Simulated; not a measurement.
# C3H5AlS: one molecule under many settings

Aim: run C3H5AlS under a spread of inputs, and see what each costs and gives.

Method: the settings change from run to run; program: unnamed code, Gaussian basis.

## Step 1: The relaxed structure

An earlier PBE0-D4 in a triple-zeta def2 set relaxation fixed the geometry.

SMILES `S[CH2][Al]1[CH]=[CH]1`, 10 atoms, charge 0, spin multiplicity 1.

Atoms are counted from 1 here; the program's logs count them from 0.

Bond lengths: S1–C2 1.846 Å, S1–H6 1.345 Å, C2–Al3 1.932 Å, C2–H7 1.087 Å, C2–H8 1.091 Å, Al3–C4 1.855 Å, Al3–C5 1.853 Å, C4–C5 1.366 Å, C4–H9 1.089 Å, C5–H10 1.089 Å. Angles: C2–S1–H6 97.3°, S1–C2–Al3 90.8°, S1–C2–H7 111.4°, S1–C2–H8 104.7°, Al3–C2–H7 124.1°, Al3–C2–H8 113.7°, H7–C2–H8 109.1°, C2–Al3–C4 156.5°, C2–Al3–C5 160.2°, C4–Al3–C5 43.2°, Al3–C4–C5 68.3°, Al3–C4–H9 164.6°, C5–C4–H9 127.2°, Al3–C5–C4 68.5°, Al3–C5–H10 164.0°, C4–C5–H10 127.5°.

## Step 2: SPW92/aug-pcseg-2

Input file in.yaml:

```yaml
crystal:
  periodic: [false, false, false]
  atoms:
    - {symbol: S, position_ang: [-1.587400, -1.498429, -0.867195]}
    - {symbol: C, position_ang: [-0.082594, -1.795072, 0.159240]}
    - {symbol: Al, position_ang: [0.386362, 0.076412, 0.060874]}
    - {symbol: C, position_ang: [0.326655, 1.872524, 0.522708]}
    - {symbol: C, position_ang: [1.199809, 1.642679, -0.502743]}
    - {symbol: H, position_ang: [-2.284426, -0.801107, 0.047086]}
    - {symbol: H, position_ang: [-0.328962, -2.314471, 1.082159]}
    - {symbol: H, position_ang: [0.549799, -2.437536, -0.454819]}
    - {symbol: H, position_ang: [0.094357, 2.829974, 0.986986]}
    - {symbol: H, position_ang: [1.809499, 2.373825, -1.031295]}
basis:
  gaussian: {orbitals: aug-pcseg-2}
hamiltonian: {xc: {name: SPW92}}
```

Started as:

```console
dft run in.yaml --threads 4 --pin off --events-out ev --progress --plain --max-ram 10444MiB
```

The log of the run:

```text
Functional definition: SPW92
  name "SPW92"
  cite "Dirac, Proc. Camb. Phil. Soc. 26, 376 (1930) doi:10.1017/S0305004100016108"
  cite "Slater, Phys. Rev. 81, 385 (1951) doi:10.1103/PhysRev.81.385"
  cite "Perdew & Wang, Phys. Rev. B 45, 13244 (1992) doi:10.1103/PhysRevB.45.13244"
  exchange = slater_x
  correlation = pw_c
1551 factors; their error is unknown
mean field evaluation 1: about -20503.9874 eV, gradient 1.0e2 eV
mean field evaluation 2: about -20360.3090 eV, gradient 2.0e2 eV
mean field evaluation 4: about -20527.5367 eV, gradient 2.4e1 eV
mean field evaluation 8: about -20529.1234 eV, gradient 1.1e0 eV
mean field evaluation 16: about -20529.0666 eV, gradient 5.6e-3 eV
mean field -20529.06657258 eV, -754.4292814412 hartree, gradient 8.5e-5 eV, S^2 0.000000; 0 other end points of the search recorded, 0 dependent functions left out
reference -20529.06664678 eV, -754.4292841678 hartree; 26, 26 occupied and 327, 327 virtual orbitals, 1551 factors
Total energy: -20529.06664678 eV, -754.4292841678 hartree
```

Run time: 2 s. Hardware: 4 threads of INTEL XEON PLATINUM 8581C at 2.10GHz, shared host; peak memory 0.62 GiB.

## Step 3: wB97/pcseg-2

Set apart from the defaults: coordinates scaled by 1.12, high accuracy.

Input file in.yaml:

```yaml
crystal:
  periodic: [false, false, false]
  atoms:
    - {symbol: S, position_ang: [-1.777888, -1.678240, -0.971258]}
    - {symbol: C, position_ang: [-0.092506, -2.010481, 0.178349]}
    - {symbol: Al, position_ang: [0.432726, 0.085581, 0.068179]}
    - {symbol: C, position_ang: [0.365854, 2.097227, 0.585433]}
    - {symbol: C, position_ang: [1.343786, 1.839800, -0.563073]}
    - {symbol: H, position_ang: [-2.558557, -0.897240, 0.052736]}
    - {symbol: H, position_ang: [-0.368438, -2.592207, 1.212018]}
    - {symbol: H, position_ang: [0.615775, -2.730040, -0.509398]}
    - {symbol: H, position_ang: [0.105679, 3.169571, 1.105425]}
    - {symbol: H, position_ang: [2.026639, 2.658684, -1.155050]}
basis:
  gaussian: {orbitals: pcseg-2}
hamiltonian: {xc: {name: wB97}}
accuracy: high
```

Launched as before.

The log of the run, shortened:

```text
Functional definition: wB97
  name "wB97"
  cite "Chai & Head-Gordon, J. Chem. Phys. 128, 084106 (2008) doi:10.1063/1.2834918"
  cite "Becke, J. Chem. Phys. 107, 8554 (1997) doi:10.1063/1.475007"
[...]
  # The coefficients of nought are those of the uniform gas.
[...]
      + integral(e_c_pw_opposite_spin*poly(b97_u_opposite, 1, cos1, cos2, cos3, cos4))
4148 factors; integrals over basis functions are off by at most 5.6e-8 eV
838 factors; integrals over basis functions are off by at most 2.6e-9 eV
[...]
mean field -20620.26384625 eV, -757.7807194329 hartree, gradient 3.2e-8 eV, S^2 0.000000; 0 other end points of the search recorded, 0 dependent functions left out
reference -20620.26384481 eV, -757.7807193799 hartree; 26, 26 occupied and 202, 202 virtual orbitals, 4148 factors
Total energy: -20620.26384481 eV, -757.7807193799 hartree
```

Run time: 15 s. Hardware: 4 threads of INTEL XEON PLATINUM 8581C at 2.10GHz, shared host; peak memory 1.7 GiB.

## Step 4: CAM-B3LYP/x2c-TZVPPall

Set apart from the defaults: D3(BJ) with three-body dispersion.

Input file in.yaml:

```yaml
crystal:
  periodic: [false, false, false]
  atoms:
    - {symbol: S, position_ang: [-1.587400, -1.498429, -0.867195]}
    - {symbol: C, position_ang: [-0.082594, -1.795072, 0.159240]}
    - {symbol: Al, position_ang: [0.386362, 0.076412, 0.060874]}
    - {symbol: C, position_ang: [0.326655, 1.872524, 0.522708]}
    - {symbol: C, position_ang: [1.199809, 1.642679, -0.502743]}
    - {symbol: H, position_ang: [-2.284426, -0.801107, 0.047086]}
    - {symbol: H, position_ang: [-0.328962, -2.314471, 1.082159]}
    - {symbol: H, position_ang: [0.549799, -2.437536, -0.454819]}
    - {symbol: H, position_ang: [0.094357, 2.829974, 0.986986]}
    - {symbol: H, position_ang: [1.809499, 2.373825, -1.031295]}
basis:
  gaussian: {orbitals: x2c-TZVPPall}
hamiltonian: {xc: {name: CAM-B3LYP}, dispersion: d3bjatm}
```

Launched as before.

The log of the run, shortened:

```text
Functional definition: CAM-B3LYP
  name "CAM-B3LYP"
  cite "Yanai, Tew & Handy, Chem. Phys. Lett. 393, 51 (2004) doi:10.1016/j.cplett.2004.06.011"
  cite "Iikura, Tsuneda, Yanai & Hirao, J. Chem. Phys. 115, 3540 (2001) doi:10.1063/1.1383587"
  cite "Becke, Phys. Rev. A 38, 3098 (1988) doi:10.1103/PhysRevA.38.3098"
  cite "Lee, Yang & Parr, Phys. Rev. B 37, 785 (1988) doi:10.1103/PhysRevB.37.785"
  cite "Vosko, Wilk & Nusair, Can. J. Phys. 58, 1200 (1980) doi:10.1139/p80-159"
[...]
  # Exact exchange under (alpha + beta erf(omega r))/r, Becke's under what is left of 1/r.
[...]
1425 factors; their error is unknown
339 factors; integrals over basis functions are off by at most 1.1e-5 eV
[...]
mean field -20665.79623456 eV, -759.4540038404 hartree, gradient 3.3e-5 eV, S^2 0.000000; 0 other end points of the search recorded, 0 dependent functions left out
reference -20665.79637744 eV, -759.4540090910 hartree; 26, 26 occupied and 221, 221 virtual orbitals, 1425 factors
Total energy: -20665.99740546 eV, -759.4613967345 hartree
Relativity: scalar
```

Run time: 2.3 s. Hardware: 4 threads of INTEL XEON PLATINUM 8581C at 2.10GHz, shared host; peak memory 0.59 GiB.

## Step 5: SVWN5/STO-3G

Set apart from the defaults: density fitting with cc-pVTZ-jkfit, relativity set to scalar.

in.yaml: that of step 4 with these lines changed.

```diff
@@ -14,3 +14,4 @@
 basis:
-  gaussian: {orbitals: x2c-TZVPPall}
-hamiltonian: {xc: {name: CAM-B3LYP}, dispersion: d3bjatm}
+  gaussian: {orbitals: STO-3G, fitting: {mean_field: cc-pVTZ-jkfit}}
+hamiltonian: {xc: {name: SVWN5}, pseudopotentials: {relativity: scalar}}
+output: {forces: true}
```

Same command.

The log of the run, shortened:

```text
Functional definition: SVWN5
  name "SVWN5"
  cite "Dirac, Proc. Camb. Phil. Soc. 26, 376 (1930) doi:10.1017/S0305004100016108"
  cite "Slater, Phys. Rev. 81, 385 (1951) doi:10.1103/PhysRev.81.385"
  cite "Vosko, Wilk & Nusair, Can. J. Phys. 58, 1200 (1980) doi:10.1139/p80-159"
[...]
629 factors; integrals over basis functions are off by at most 8.3e-4 eV
[...]
mean field -20319.42167707 eV, -746.7249736336 hartree, gradient 2.4e-5 eV, S^2 0.000000; 0 other end points of the search recorded, 0 dependent functions left out
[...]
reference -20319.42170041 eV, -746.7249744912 hartree; 26, 26 occupied and 12, 12 virtual orbitals, 629 factors
Total energy: -20319.42170041 eV, -746.7249744912 hartree
Relativity: scalar
Atom 0 at    -1.587400    -1.498429    -0.867195 Å, force     0.300158    -0.061710    -0.977628 eV/Å
Atom 1 at    -0.082594    -1.795072     0.159240 Å, force     0.056491     1.339385    -0.228731 eV/Å
Atom 2 at     0.386362     0.076412     0.060874 Å, force     0.253967     1.179629     0.058843 eV/Å
Atom 3 at     0.326655     1.872524     0.522708 Å, force    -0.255793    -1.714165    -0.198208 eV/Å
Atom 4 at     1.199809     1.642679    -0.502743 Å, force    -0.590026    -1.558313     0.194770 eV/Å
Atom 5 at    -2.284426    -0.801107     0.047086 Å, force    -0.266106     0.282986     0.743769 eV/Å
Atom 6 at    -0.328962    -2.314471     1.082159 Å, force    -0.013461    -0.138984     0.569038 eV/Å
Atom 7 at     0.549799    -2.437536    -0.454819 Å, force     0.291454    -0.209560    -0.132479 eV/Å
Atom 8 at     0.094357     2.829974     0.986986 Å, force    -0.238169     0.533948     0.404488 eV/Å
Atom 9 at     1.809499     2.373825    -1.031295 Å, force     0.461485     0.346785    -0.433861 eV/Å
Dipole moment:    -0.153304    -0.380705     0.124952 e Å
```

Run time: 0.25 s. Hardware: 4 threads of INTEL XEON PLATINUM 8581C at 2.10GHz, shared host.

Largest force 1.744 eV/Å, dipole 2.06 D.

## Step 6: SPW92/6-31G

in.yaml: that of step 5 with these lines changed.

```diff
@@ -14,4 +14,4 @@
 basis:
-  gaussian: {orbitals: STO-3G, fitting: {mean_field: cc-pVTZ-jkfit}}
-hamiltonian: {xc: {name: SVWN5}, pseudopotentials: {relativity: scalar}}
+  gaussian: {orbitals: 6-31G}
+hamiltonian: {xc: {name: SPW92}}
 output: {forces: true}
```

Same command.

The log of the run, shortened:

```text
Functional definition: SPW92
  name "SPW92"
  cite "Dirac, Proc. Camb. Phil. Soc. 26, 376 (1930) doi:10.1017/S0305004100016108"
  cite "Slater, Phys. Rev. 81, 385 (1951) doi:10.1103/PhysRev.81.385"
  cite "Perdew & Wang, Phys. Rev. B 45, 13244 (1992) doi:10.1103/PhysRevB.45.13244"
[...]
819 factors; integrals over basis functions are off by at most 2.5e-4 eV
[...]
mean field -20523.08751097 eV, -754.2095549796 hartree, gradient 9.3e-6 eV, S^2 0.000000; 0 other end points of the search recorded, 0 dependent functions left out
[...]
reference -20523.08754953 eV, -754.2095563970 hartree; 26, 26 occupied and 37, 37 virtual orbitals, 819 factors
Total energy: -20523.08754953 eV, -754.2095563970 hartree
Atom 0 at    -1.587400    -1.498429    -0.867195 Å, force    -0.707434    -0.549269    -1.743650 eV/Å
Atom 1 at    -0.082594    -1.795072     0.159240 Å, force     0.609612     0.088790     0.400480 eV/Å
Atom 2 at     0.386362     0.076412     0.060874 Å, force     0.207621    -1.171103     0.227320 eV/Å
Atom 3 at     0.326655     1.872524     0.522708 Å, force    -0.253273     0.585178     0.324872 eV/Å
Atom 4 at     1.199809     1.642679    -0.502743 Å, force     0.392109     0.389378    -0.392346 eV/Å
Atom 5 at    -2.284426    -0.801107     0.047086 Å, force    -0.741279     0.606653     0.873446 eV/Å
Atom 6 at    -0.328962    -2.314471     1.082159 Å, force     0.051918    -0.128060     0.446162 eV/Å
Atom 7 at     0.549799    -2.437536    -0.454819 Å, force     0.356399    -0.196020    -0.141606 eV/Å
Atom 8 at     0.094357     2.829974     0.986986 Å, force    -0.181945     0.246576     0.261792 eV/Å
Atom 9 at     1.809499     2.373825    -1.031295 Å, force     0.266273     0.127876    -0.256470 eV/Å
Dipole moment:    -0.052688    -0.204414     0.255939 e Å
```

It took 0.55 s on 4 threads of INTEL XEON PLATINUM 8581C at 2.10GHz, shared host.

Largest force 1.960 eV/Å, dipole 1.59 D.

(Part 1 of 2 ends here.)

Hardware used for the timed runs behind this: 4 threads of Intel Xeon Platinum 8581C. The machines were shared with other jobs. The program was a development build.
